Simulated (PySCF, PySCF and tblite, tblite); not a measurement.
# C₈H₇F: conformers and averaged spectra, part 2 of 2

PySCF and tblite. Atoms count from 0. Earlier steps stand in the parts before.

## Step 7: Shieldings, conformer 2: WP04/pcSseg-1 in chloroform

The job: settings as JSON, then the geometry in Å.

```
{"job": {"xc": "WP04", "basis": "pcSseg-1", "solvent": "chloroform", "kind": "nmr", "pop": false}, "charge": 0, "multiplicity": 1}
C      2.830889    -0.549299     0.054918
C      1.879976     0.383183     0.183745
C      0.429627     0.197316     0.045116
C     -0.163537    -1.051170    -0.208493
C     -1.542929    -1.167710    -0.331936
C     -2.371165    -0.051072    -0.206425
C     -1.779205     1.179014     0.045547
F     -2.548517     2.259940     0.170426
C     -0.403676     1.317475     0.172644
H      2.604422    -1.593509    -0.179962
H      3.884978    -0.293040     0.181117
H      2.188934     1.409465     0.414771
H      0.460673    -1.940928    -0.307203
H     -1.988467    -2.145723    -0.528371
H     -3.456356    -0.119913    -0.299092
H      0.011433     2.307995     0.370577
```

The log of the run:

```text
coarse grid: 14120 points
cycle   1  E = -417.9555970449  dE =  1.256e+00  |g| = 8.369e-01  |ddm| = 4.137e+00
cycle   2  E = -417.8755299966  dE =  8.007e-02  |g| = 1.096e+00  |ddm| = 1.645e+00
cycle   3  E = -418.0849770559  dE = -2.094e-01  |g| = 1.812e-01  |ddm| = 9.609e-01
cycle   4  E = -418.0924921053  dE = -7.515e-03  |g| = 4.147e-02  |ddm| = 1.810e-01
cycle   5  E = -418.0928470055  dE = -3.549e-04  |g| = 2.127e-02  |ddm| = 5.145e-02
cycle   6  E = -418.0929616969  dE = -1.147e-04  |g| = 3.001e-03  |ddm| = 2.193e-02
cycle   7  E = -418.0929636906  dE = -1.994e-06  |g| = 1.107e-03  |ddm| = 3.735e-03
final grid: 138872 points
cycle   8  E = -418.1822040453  dE = -6.290e-05  |g| = 8.835e-03  |ddm| = 6.753e-02
cycle   9  E = -418.1821894016  dE =  1.464e-05  |g| = 1.258e-02  |ddm| = 1.973e-02
cycle  10  E = -418.1822220691  dE = -3.267e-05  |g| = 1.953e-03  |ddm| = 1.233e-02
cycle  11  E = -418.1822228399  dE = -7.708e-07  |g| = 3.943e-04  |ddm| = 1.797e-03
cycle  12  E = -418.1822228673  dE = -2.742e-08  |g| = 2.342e-04  |ddm| = 4.747e-04
cycle  13  E = -418.1822228809  dE = -1.352e-08  |g| = 2.653e-05  |ddm| = 2.047e-04
cycle  14  E = -418.1822228810  dE = -1.180e-10  |g| = 1.544e-05  |ddm| = 3.519e-05
converged SCF energy = -418.1822228810

GIAO shielding tensors (ppm)
atom      isotropic    diamagn.    paramagn.     s11        s22        s33       span
  0 C       51.726     256.624    -204.898    -59.789     57.942    157.024    216.813
  1 C       30.479     251.641    -221.162    -83.401     44.398    130.441    213.842
  2 C       28.158     259.115    -230.956    -62.284     -8.069    154.827    217.111
  3 C       47.848     254.145    -206.297    -55.666     31.107    168.102    223.768
  4 C       37.302     256.134    -218.832    -70.477     21.820    160.563    231.040
  5 C       52.016     257.367    -205.351    -32.213     34.221    154.041    186.253
  6 C        0.956     256.980    -256.023    -87.221     19.341     70.750    157.971
  7 F      298.987     481.836    -182.848    228.996    307.761    360.205    131.209
  8 C       50.298     255.078    -204.780    -26.511     35.186    142.220    168.731
  9 H       25.512      32.997      -7.484     23.212     23.729     29.596      6.384
 10 H       26.071      27.030      -0.959     24.243     24.727     29.244      5.000
 11 H       25.177      31.585      -6.408     22.368     23.849     29.313      6.945
 12 H       24.027      34.828     -10.801     19.843     23.956     28.283      8.440
 13 H       24.284      30.463      -6.179     20.946     24.835     27.072      6.126
 14 H       24.634      28.623      -3.989     21.306     25.038     27.558      6.252
 15 H       24.761      32.504      -7.743     21.086     24.466     28.731      7.645
```

It took 25 s on 1 thread of Arm Neoverse V1, shared host; peak memory 1 GiB.

In short: HOMO -7.89 eV, LUMO -3.30 eV; dipole 2.02 D.

## Step 8: Single-point energy, conformer 2: PBE0/def2-SVPD in chloroform

Changed since step 7:

```diff
@@ -1,2 +1,2 @@
-{"job": {"xc": "WP04", "basis": "pcSseg-1", "solvent": "chloroform", "kind": "nmr", "pop": false}, "charge": 0, "multiplicity": 1}
+{"job": {"xc": "PBE0", "basis": "def2-SVPD", "solvent": "chloroform", "kind": "sp"}, "charge": 0, "multiplicity": 1}
 C      2.830889    -0.549299     0.054918
```

The log of the run:

```text
coarse grid: 14120 points
cycle   1  E = -408.0363941808  dE =  1.369e+00  |g| = 4.686e-01  |ddm| = 1.272e+01
cycle   2  E = -408.0207184779  dE =  1.568e-02  |g| = 5.623e-01  |ddm| = 3.650e+00
cycle   3  E = -408.0842415047  dE = -6.352e-02  |g| = 8.209e-02  |ddm| = 1.139e+00
cycle   4  E = -408.0857270081  dE = -1.486e-03  |g| = 3.097e-02  |ddm| = 3.219e-01
cycle   5  E = -408.0859690255  dE = -2.420e-04  |g| = 8.461e-03  |ddm| = 1.212e-01
cycle   6  E = -408.0859860935  dE = -1.707e-05  |g| = 2.063e-03  |ddm| = 3.668e-02
cycle   7  E = -408.0859871394  dE = -1.046e-06  |g| = 4.939e-04  |ddm| = 7.574e-03
final grid: 138872 points
cycle   8  E = -408.1461453537  dE = -3.809e-05  |g| = 7.355e-03  |ddm| = 2.834e-01
cycle   9  E = -408.1461410494  dE =  4.304e-06  |g| = 9.026e-03  |ddm| = 6.120e-02
cycle  10  E = -408.1461590518  dE = -1.800e-05  |g| = 1.356e-03  |ddm| = 2.781e-02
cycle  11  E = -408.1461594108  dE = -3.590e-07  |g| = 1.771e-04  |ddm| = 3.116e-03
cycle  12  E = -408.1461594154  dE = -4.609e-09  |g| = 1.171e-04  |ddm| = 1.053e-03
cycle  13  E = -408.1461594189  dE = -3.457e-09  |g| = 2.306e-05  |ddm| = 3.479e-04
cycle  14  E = -408.1461594190  dE = -1.363e-10  |g| = 5.438e-06  |ddm| = 1.223e-04
converged SCF energy = -408.1461594190
```

It took 19 s on 1 thread of Arm Neoverse V1, shared host; peak memory 0.98 GiB.

This run: HOMO -6.76 eV, LUMO -1.31 eV; dipole 1.81 D.

## Step 9: Couplings, conformer 1: B3LYP/pcJ-1+pcSseg-1

The job: settings as JSON, then the geometry in Å.

```
{"job": {"xc": "B3LYP", "basis": {"default": "pcSseg-1", "H": "pcJ-1", "F": "pcJ-1"}, "nuclei": ["H", "F", "P", "Si", "B"], "kind": "j"}, "charge": 0, "multiplicity": 1}
C      2.817301    -0.559519     0.040692
C      1.866459     0.260887    -0.420407
C      0.420969     0.165079    -0.180804
C     -0.435450     1.094468    -0.790741
C     -1.813067     1.036940    -0.592425
C     -2.370112     0.053869     0.220531
C     -1.514596    -0.863178     0.824814
F     -2.032125    -1.808420     1.609508
C     -0.142887    -0.824734     0.639375
H      2.592408    -1.424271     0.671052
H      3.868418    -0.391241    -0.203076
H      2.169151     1.103821    -1.051377
H     -0.009462     1.871312    -1.430205
H     -2.463873     1.768498    -1.076758
H     -3.444880    -0.015652     0.395900
H      0.471470    -1.571621     1.144101
```

The log of the run:

```text
coarse grid: 14120 points
cycle   1  E = -408.7216882675  dE =  1.361e+00  |g| = 5.642e-01  |ddm| = 3.874e+00
cycle   2  E = -408.6879621175  dE =  3.373e-02  |g| = 7.259e-01  |ddm| = 1.102e+00
cycle   3  E = -408.7866181901  dE = -9.866e-02  |g| = 1.104e-01  |ddm| = 6.343e-01
cycle   4  E = -408.7892644028  dE = -2.646e-03  |g| = 4.414e-02  |ddm| = 1.362e-01
cycle   5  E = -408.7897278721  dE = -4.635e-04  |g| = 1.599e-02  |ddm| = 5.061e-02
cycle   6  E = -408.7897892099  dE = -6.134e-05  |g| = 4.133e-03  |ddm| = 1.815e-02
cycle   7  E = -408.7897928128  dE = -3.603e-06  |g| = 1.779e-03  |ddm| = 5.030e-03
final grid: 138872 points
cycle   8  E = -408.8655277236  dE = -6.823e-05  |g| = 7.719e-03  |ddm| = 3.468e-02
cycle   9  E = -408.8655094794  dE =  1.824e-05  |g| = 1.215e-02  |ddm| = 1.739e-02
cycle  10  E = -408.8655406151  dE = -3.114e-05  |g| = 1.675e-03  |ddm| = 1.192e-02
cycle  11  E = -408.8655412600  dE = -6.449e-07  |g| = 4.233e-04  |ddm| = 1.590e-03
cycle  12  E = -408.8655412936  dE = -3.360e-08  |g| = 2.085e-04  |ddm| = 5.203e-04
cycle  13  E = -408.8655413036  dE = -9.979e-09  |g| = 2.890e-05  |ddm| = 2.037e-04
cycle  14  E = -408.8655413037  dE = -1.575e-10  |g| = 1.676e-05  |ddm| = 4.685e-05
converged SCF energy = -408.8655413037

Indirect spin-spin couplings (Hz)
  i      j    bonds     total        FC       PSO       DSO        SD
  7 F    9 H    6      0.570     0.729    -0.026    -0.083    -0.050
  7 F   10 H    6      0.502     0.639     0.624    -0.724    -0.037
  7 F   11 H    5      1.813     1.693     1.106    -1.036     0.050
  7 F   12 H    5     -0.481     0.296     0.762    -1.398    -0.141
  7 F   13 H    4      5.330     5.535     1.307    -1.384    -0.128
  7 F   14 H    3      8.388    11.905    -2.595    -0.076    -0.847
  7 F   15 H    3     10.619    14.463    -3.006     0.087    -0.924
  9 H   10 H    2      0.293     0.384     3.255    -3.346         -
  9 H   11 H    3     18.560    19.438     2.229    -3.106         -
  9 H   12 H    5      0.181     0.378     0.961    -1.158         -
  9 H   13 H    6     -0.318    -0.135     0.766    -0.949         -
  9 H   14 H    7      0.310     0.456     0.661    -0.807         -
  9 H   15 H    5      0.371    -0.157    -2.553     3.081         -
 10 H   11 H    3     12.295    12.711     0.052    -0.468         -
 10 H   12 H    5      0.333     0.443     0.590    -0.701         -
 10 H   14 H    7      0.277     0.449     0.742    -0.914         -
 11 H   12 H    4     -0.222    -0.572    -1.616     1.966         -
 11 H   14 H    6     -0.376    -0.183     0.904    -1.096         -
 11 H   15 H    4     -0.767    -0.475     1.324    -1.616         -
 12 H   13 H    3      8.465     8.674     0.091    -0.300         -
 12 H   14 H    4      0.511     0.820     1.442    -1.752         -
 12 H   15 H    4      1.221     1.544     1.510    -1.833         -
 13 H   14 H    3      9.278     9.500     0.170    -0.393         -
 13 H   15 H    5      0.178     0.496     1.467    -1.786         -
 14 H   15 H    4      2.224     2.533     1.590    -1.899         -
```

Run time: 45 s. Hardware: 1 thread of Arm Neoverse V1, shared host; peak memory 1.1 GiB.

This run: HOMO -6.58 eV, LUMO -1.51 eV; dipole 1.45 D.

## Step 10: Couplings, conformer 2: B3LYP/pcJ-1+pcSseg-1

The job: settings as JSON, then the geometry in Å.

```
{"job": {"xc": "B3LYP", "basis": {"default": "pcSseg-1", "H": "pcJ-1", "F": "pcJ-1"}, "nuclei": ["H", "F", "P", "Si", "B"], "kind": "j"}, "charge": 0, "multiplicity": 1}
C      2.830889    -0.549299     0.054918
C      1.879976     0.383183     0.183745
C      0.429627     0.197316     0.045116
C     -0.163537    -1.051170    -0.208493
C     -1.542929    -1.167710    -0.331936
C     -2.371165    -0.051072    -0.206425
C     -1.779205     1.179014     0.045547
F     -2.548517     2.259940     0.170426
C     -0.403676     1.317475     0.172644
H      2.604422    -1.593509    -0.179962
H      3.884978    -0.293040     0.181117
H      2.188934     1.409465     0.414771
H      0.460673    -1.940928    -0.307203
H     -1.988467    -2.145723    -0.528371
H     -3.456356    -0.119913    -0.299092
H      0.011433     2.307995     0.370577
```

The log of the run:

```text
coarse grid: 14120 points
cycle   1  E = -408.7217518920  dE =  1.360e+00  |g| = 5.646e-01  |ddm| = 3.870e+00
cycle   2  E = -408.6846255895  dE =  3.713e-02  |g| = 7.334e-01  |ddm| = 1.132e+00
cycle   3  E = -408.7860266837  dE = -1.014e-01  |g| = 1.207e-01  |ddm| = 6.658e-01
cycle   4  E = -408.7894486345  dE = -3.422e-03  |g| = 4.465e-02  |ddm| = 1.525e-01
cycle   5  E = -408.7899485577  dE = -4.999e-04  |g| = 1.471e-02  |ddm| = 5.025e-02
cycle   6  E = -408.7899972431  dE = -4.869e-05  |g| = 3.055e-03  |ddm| = 1.571e-02
cycle   7  E = -408.7899992489  dE = -2.006e-06  |g| = 9.072e-04  |ddm| = 3.974e-03
final grid: 138872 points
cycle   8  E = -408.8652473153  dE = -7.184e-05  |g| = 7.141e-03  |ddm| = 3.849e-02
cycle   9  E = -408.8652375497  dE =  9.766e-06  |g| = 1.030e-02  |ddm| = 1.538e-02
cycle  10  E = -408.8652581628  dE = -2.061e-05  |g| = 1.358e-03  |ddm| = 1.037e-02
cycle  11  E = -408.8652585184  dE = -3.555e-07  |g| = 3.167e-04  |ddm| = 1.461e-03
cycle  12  E = -408.8652585319  dE = -1.355e-08  |g| = 2.211e-04  |ddm| = 4.115e-04
cycle  13  E = -408.8652585444  dE = -1.254e-08  |g| = 2.050e-05  |ddm| = 2.111e-04
cycle  14  E = -408.8652585445  dE = -7.515e-11  |g| = 1.084e-05  |ddm| = 2.854e-05
converged SCF energy = -408.8652585445

Indirect spin-spin couplings (Hz)
  i      j    bonds     total        FC       PSO       DSO        SD
  7 F    9 H    6      0.217     0.424     0.562    -0.736    -0.033
  7 F   10 H    6      0.733     0.881     0.571    -0.684    -0.035
  7 F   11 H    5     -0.420    -0.380     0.469    -0.486    -0.022
  7 F   12 H    5     -0.450     0.403     0.694    -1.382    -0.165
  7 F   13 H    4      5.317     5.546     1.300    -1.384    -0.144
  7 F   14 H    3      8.373    12.066    -2.743    -0.096    -0.855
  7 F   15 H    3     10.039    13.639    -2.750     0.029    -0.879
  9 H   10 H    2      0.350     0.442     3.265    -3.357         -
  9 H   11 H    3     18.689    19.564     2.230    -3.105         -
  9 H   12 H    5      0.352    -0.158    -2.477     2.987         -
  9 H   14 H    7      0.299     0.441     0.612    -0.754         -
  9 H   15 H    5      0.181     0.373     0.933    -1.126         -
 10 H   11 H    3     12.406    12.821     0.040    -0.454         -
 10 H   13 H    6     -0.230    -0.078     0.736    -0.889         -
 10 H   14 H    7      0.283     0.454     0.727    -0.898         -
 10 H   15 H    5      0.375     0.479     0.557    -0.661         -
 11 H   12 H    4     -0.833    -0.537     1.362    -1.658         -
 11 H   13 H    5      0.518     0.737     1.089    -1.308         -
 11 H   14 H    6     -0.425    -0.233     0.930    -1.122         -
 11 H   15 H    4     -0.216    -0.574    -1.655     2.014         -
 12 H   13 H    3      8.903     9.107     0.023    -0.227         -
 12 H   14 H    4      0.420     0.721     1.421    -1.722         -
 12 H   15 H    4      1.210     1.532     1.511    -1.833         -
 13 H   14 H    3      9.088     9.300     0.164    -0.376         -
 14 H   15 H    4      2.272     2.588     1.608    -1.924         -
```

Run time: 46 s. Hardware: 1 thread of Arm Neoverse V1, shared host; peak memory 1.1 GiB.

Key values: HOMO -6.57 eV, LUMO -1.47 eV; dipole 1.46 D.

## Step 11: The ensemble: properties at WP04/pcSseg-1 in chloroform

The job: settings as JSON, then the geometry in Å.

```
{"job": {"study": "conf", "smiles": "C=Cc1cccc(F)c1", "search": {"seed": 1535, "n_embed": 90, "ff_keep": 14, "window": 3.0, "nmax": 8, "temps": [150, 200, 250, 298.15, 400], "t_ref": 298.15, "order": 0.0005, "geom": true}, "level": {"nmr": {"xc": "WP04", "basis": "pcSseg-1", "solvent": "chloroform"}, "sp": {"xc": "PBE0", "basis": "def2-SVPD", "solvent": "chloroform"}, "j": {"xc": "B3LYP", "basis": {"default": "pcSseg-1", "H": "pcJ-1", "F": "pcJ-1"}, "nuclei": ["H", "F", "P", "Si", "B"], "top": 4}}, "kind": "conf"}, "charge": 0, "multiplicity": 1}
C      2.817301    -0.559519     0.040692
C      1.866459     0.260887    -0.420407
C      0.420969     0.165079    -0.180804
C     -0.435450     1.094468    -0.790741
C     -1.813067     1.036940    -0.592425
C     -2.370112     0.053869     0.220531
C     -1.514596    -0.863178     0.824814
F     -2.032125    -1.808420     1.609508
C     -0.142887    -0.824734     0.639375
H      2.592408    -1.424271     0.671052
H      3.868418    -0.391241    -0.203076
H      2.169151     1.103821    -1.051377
H     -0.009462     1.871312    -1.430205
H     -2.463873     1.768498    -1.076758
H     -3.444880    -0.015652     0.395900
H      0.471470    -1.571621     1.144101
```

The log of the run:

```text
conformer  sym    E(xTB)   E(DFT)   G(298.15 K)  weight  dipole/D
    1     Cs      0.000    0.000    0.000   0.5709    1.779
    2     Cs      0.086    0.163    0.169   0.4291    1.810

mean shielding (ppm) by class
class atoms           150 K      200 K      250 K   298.15 K      400 K
  0 C  0             51.845     51.839     51.835     51.833     51.829
  1 C  1             30.634     30.625      30.62     30.617     30.613
  2 C  2              28.19     28.188     28.187     28.187     28.186
  3 C  3             43.517     43.743     43.883     43.975       44.1
  4 C  4              37.06     37.073     37.081     37.086     37.093
  5 C  5             51.586     51.608     51.622     51.631     51.644
  6 C  6              0.863      0.868      0.871      0.873      0.876
  7 F  7            299.003    299.002    299.002    299.001    299.001
  8 C  8             54.719     54.488     54.345     54.251     54.124
  9 H  9              25.54     25.538     25.537     25.537     25.536
 10 H  10            26.074     26.074     26.074     26.073     26.073
 11 H  11            25.147     25.148     25.149      25.15     25.151
 12 H  12            24.431      24.41     24.397     24.388     24.377
 13 H  13            24.297     24.297     24.296     24.296     24.296
 14 H  14            24.631     24.631     24.632     24.632     24.632
 15 H  15            24.382     24.401     24.414     24.422     24.433
```

The search (ETKDG and KDG, MMFF94s, GFN2-xTB) embedded 90 structures, kept 2 distinct ones after the force field and 2 after xTB; 2 were carried on (window 3.0 kcal/mol at the search's own energies). Energies: PBE0/def2-SVPD in chloroform with D3(BJ).

The conformers at 298 K:

| no. | group | mirror pair | ΔE xTB | ΔE DFT | ΔG | weight (%) | μ (D) | C0–C1–C2–C3 (°) | A, B, C (GHz) |
| --- | --- | --- | --- | --- | --- | --- | --- | --- | --- |
| 1 | Cs | no | 0.00 | 0.00 | 0.00 | 57.1 | 1.78 | -178 | 2.90, 1.26, 0.88 |
| 2 | Cs | no | 0.09 | 0.16 | 0.17 | 42.9 | 1.81 | 2 | 3.61, 1.11, 0.85 |

Energies in kcal/mol. ΔG holds xTB vibrations and rotation, symmetry numbers and mirror pairs.

Weights (%) by temperature:

| no. | 150 K | 200 K | 250 K | 298 K | 400 K |
| --- | --- | --- | --- | --- | --- |
| 1 | 63.8 | 60.5 | 58.5 | 57.1 | 55.3 |
| 2 | 36.2 | 39.5 | 41.5 | 42.9 | 44.7 |

How the weights hang on the way they are made:

| scheme | 1 | 2 | mean μ (D) |
| --- | --- | --- | --- |
| DFT free energy | 57 | 43 | 1.79 |
| DFT energy, symmetry counted | 57 | 43 | 1.79 |
| DFT energy alone | 57 | 43 | 1.79 |
| xTB energy, symmetry counted | 54 | 46 | 1.79 |
| xTB free energy | 54 | 46 | 1.79 |
| lowest conformer only | 100 | 0 | 1.78 |
| equal weights | 50 | 50 | 1.79 |

Shifts against references run at the same level (¹H TMS 31.55, ¹³C TMS 173.1, ¹⁹F CFCl3 180.0 ppm of shielding), by class of atoms, at 298 K:

| atoms | environment | no. 1 | no. 2 | average | measured |
| --- | --- | --- | --- | --- | --- |
| C6 | aromatic carbon bearing fluorine | 172.3 | 172.2 | 172.2 | – |
| C2 | substituted aromatic carbon | 144.9 | 145.0 | 144.9 | – |
| C1 | alkene CH | 142.4 | 142.6 | 142.5 | – |
| C4 | aromatic CH | 136.2 | 135.8 | 136.0 | – |
| C3 | aromatic CH | 132.1 | 125.3 | 129.1 | – |
| C5 | aromatic CH | 121.8 | 121.1 | 121.5 | – |
| C0 | terminal =CH2 carbon | 121.2 | 121.4 | 121.3 | – |
| C8 | aromatic CH | 115.9 | 122.8 | 118.9 | – |
| H13 | hydrogen on an aromatic CH | 7.24 | 7.26 | 7.25 | – |
| H12 | hydrogen on an aromatic CH | 6.89 | 7.52 | 7.16 | – |
| H15 | hydrogen on an aromatic CH | 7.38 | 6.79 | 7.13 | – |
| H14 | hydrogen on an aromatic CH | 6.92 | 6.91 | 6.92 | – |
| H11 | hydrogen on an alkene CH | 6.42 | 6.37 | 6.40 | – |
| H9 | hydrogen on a terminal =CH2 carbon | 5.99 | 6.04 | 6.01 | – |
| H10 | hydrogen on a terminal =CH2 carbon | 5.47 | 5.48 | 5.47 | – |
| F7 | aryl fluorine | -119.1 | -119.0 | -119.0 | -114.1 |

Measured: G. Saielli, R. Bini, A. Bagno, Computational 19F NMR. 2. Organic compounds, RSC Adv. 2014, ESI (exp. from Berger-Braun-Kalinowski 1994 and Everett 1995).

Couplings (Hz, B3LYP/pcJ-1+pcSseg-1; one pair named for each class, the eight largest averages at most for each number of bonds), from conformers that hold 100 % of the weight:

| pair | bonds | no. 1 | no. 2 | average |
| --- | --- | --- | --- | --- |
| H9–H11 | 3 | 18.6 | 18.7 | 18.6 |
| H10–H11 | 3 | 12.3 | 12.4 | 12.3 |
| F7–H15 | 3 | 10.6 | 10.0 | 10.4 |
| H13–H14 | 3 | 9.3 | 9.1 | 9.2 |
| H12–H13 | 3 | 8.5 | 8.9 | 8.7 |
| F7–H14 | 3 | 8.4 | 8.4 | 8.4 |
| F7–H13 | 4 | 5.3 | 5.3 | 5.3 |
| H14–H15 | 4 | 2.2 | 2.3 | 2.2 |
| H12–H15 | 4 | 1.2 | 1.2 | 1.2 |
| H11–H15 | 4 | -0.8 | -0.2 | -0.5 |

Effective distances for nuclear Overhauser effects, ⟨r⁻⁶⟩^(−1/6) as a mean over all pairs of two classes, so longer than the nearest pair where a class holds remote atoms (Å): H9···H10 1.86; H9···H15 2.39; H10···H11 2.42; H12···H13 2.48; H9···H12 2.50; H13···H14 2.51; H11···H12 2.55; H11···H15 2.68.

## Step 12: Summary of results

This closing draws on all 2 parts.

```
                                         quantity                                                       value
                                       conformers         2; the first in weight is no. 1 (Cs), 57 % at 298 K
                          root-mean-square dipole                                                      1.79 D
averaged ¹³C shifts (WP04/pcSseg-1 in chloroform)  172.2, 144.9, 142.5, 136.0, 129.1, 121.5, 121.3, 118.9 ppm
 averaged ¹H shifts (WP04/pcSseg-1 in chloroform)                7.25, 7.16, 7.13, 6.92, 6.40, 6.01, 5.47 ppm
averaged ¹⁹F shifts (WP04/pcSseg-1 in chloroform)                                                  -119.0 ppm
```

In words: At 298 K conformer 1 holds 57 % of the ensemble (64 % at 150 K, 55 % at 400 K). Among conformers over 5 %, C8 differs by 6.9 ppm, while the average moves by 0.6 ppm from 150 to 400 K. Against 1 measured ¹⁹F shift the average misses by 4.9 ppm, the leading conformer alone by 5.0 ppm. Vibration is missing from the shifts, so part of that gap is not the functional's.
